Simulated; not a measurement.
# SnBrCl3: from a guess to a relaxed structure, part 4 of 4

The task: take a trial cell of SnBrCl3 to zero force and stress.

DFT PBE, scalar-relativistic, plane waves, PAW.

**5. Changed: mixing.algorithm anderson, mixing.beta 0.1, mixing.ndim 4, n_extra_bands 32**

input.yaml reads:

```yaml
crystal:
  lattice:
    - [3.6517819453, 2.1083572892, 3.1495698061]
    - [-3.6517819453, 2.1083572892, 3.1495698061]
    - [0.0, -4.2167145783, 3.1495698061]
  atoms:
    - { symbol: Sn, position: [0.5, 0.5, 0.5] }
    - { symbol: Br, position: [0.0, 0.0, 0.0] }
    - { symbol: Cl, position: [0.5073999107, 0.0, 0.4926000893] }
    - { symbol: Cl, position: [0.4926000893, 0.5073999107, 0.0] }
    - { symbol: Cl, position: [0.0, 0.4926000893, 0.5073999107] }
basis:
  ecutwfc: 420
kpoints:
  mp_grid: { grid: [6, 6, 6] }
hamiltonian:
  xc: pbe
scf:
  occupations: { method: gaussian, width: 0.1 }
  mixing: { algorithm: anderson, beta: 0.1, ndim: 4 }
  n_extra_bands: 32
output:
  forces: true
  eigenvalues: true
  stress: true
relax:
  adjacent_minimum: "off"
  f_tol: 0.01
  max_steps: 80
  cell: { stress_tol: 0.05 }
```

Started as:

```sh
dft run input.yaml --threads 1 --pin off --max-ram 2560MiB --backend cpu --events-out ev --progress --plain --runs-dir out
```

Standard output, shortened:

```text
Warning: RAYON_NUM_THREADS=1 ignored (pool sized by the plan → 1); use --threads N
scf.n_extra_bands = 32 over 21 filled bands (N_el = 42.0): the run solves 53 bands
[...]
Pseudopotentials: kind: paw
Pseudopotential: Sn, paw, valence charge 14, recommended cutoff 420 eV (normal), Sn.paw
Pseudopotential: Br, paw, valence charge 7, recommended cutoff 420 eV (normal), Br.paw
Pseudopotential: Cl, paw, valence charge 7, recommended cutoff 420 eV (normal), Cl.paw
[...]
    - [2.0062821239113683e-34, -4.28187917684943, 3.028292040640936]
  atoms:
    - { symbol: Sn, position: [0.49999999999999994, 0.49999999999999994, 0.49999999999999994] }
    - { symbol: Br, position: [1.2377803111322958e-19, -1.3749110435893327e-19, 1.3713073244756416e-20] }
    - { symbol: Cl, position: [0.5001520235621346, 5.551115123125783e-17, 0.4998479764378654] }
    - { symbol: Cl, position: [0.49984797643786527, 0.5001520235621345, 5.551115123125783e-17] }
    - { symbol: Cl, position: [-1.1102230246251565e-16, 0.49984797643786527, 0.5001520235621345] }
```

Wall time 2.7 min (1 thread of Intel Xeon Platinum 8488C (Sapphire Rapids), shared host); peak memory 0.55 GiB.

```
    run     ending  energy change  pressure (GPa)  gap (eV)  force (eV/Å)  cycles     time
 step 4  converged              0             0.0      0.00          0.00       -     58 s
variant  converged   0.0 meV/atom             0.0      0.00          0.00       -  2.7 min
```

The changed mixing and band count doesn't alter the result here (within 0.5 meV/atom). Cost: 2.7 min against 58 s.

**6. What came out**

What follows sums up all 4 parts. Changes of volume or cell count from the first structure of part 1.

```
                                                                       quantity                                                                      value
                                         symmetry at the end (tolerance 0.05 Å)                                                space group Pm-3m (No. 221)
                                                              conventional cell  a = 5.245 Å, b = 5.245 Å, c = 5.245 Å, α = 90.00°, β = 90.00°, γ = 90.00°
                                                                         volume                                                              28.85 Å³/atom
energy over the elements (uncorrected; H, N, O, F and Cl as molecules), grey Sn                                                              -0.41 eV/atom
                                                                gap on the mesh                                                               none (metal)
```

In words: The symmetry goes from space group R32 (No. 155) to space group Pm-3m (No. 221) (read at 0.05 Å; 0.001 Å gives R32 (No. 155)), and the volume per atom shrinks by 8.3 % from the first guess. It lies below the elements, which doesn't yet make it stable: competing phases were not computed in this session. No finished test with a distortion of lower symmetry is shown, so the end may be a saddle point. Where forces pass 15 eV/Å atoms stand far too close, the PAW spheres overlap strongly and those numbers are rough.
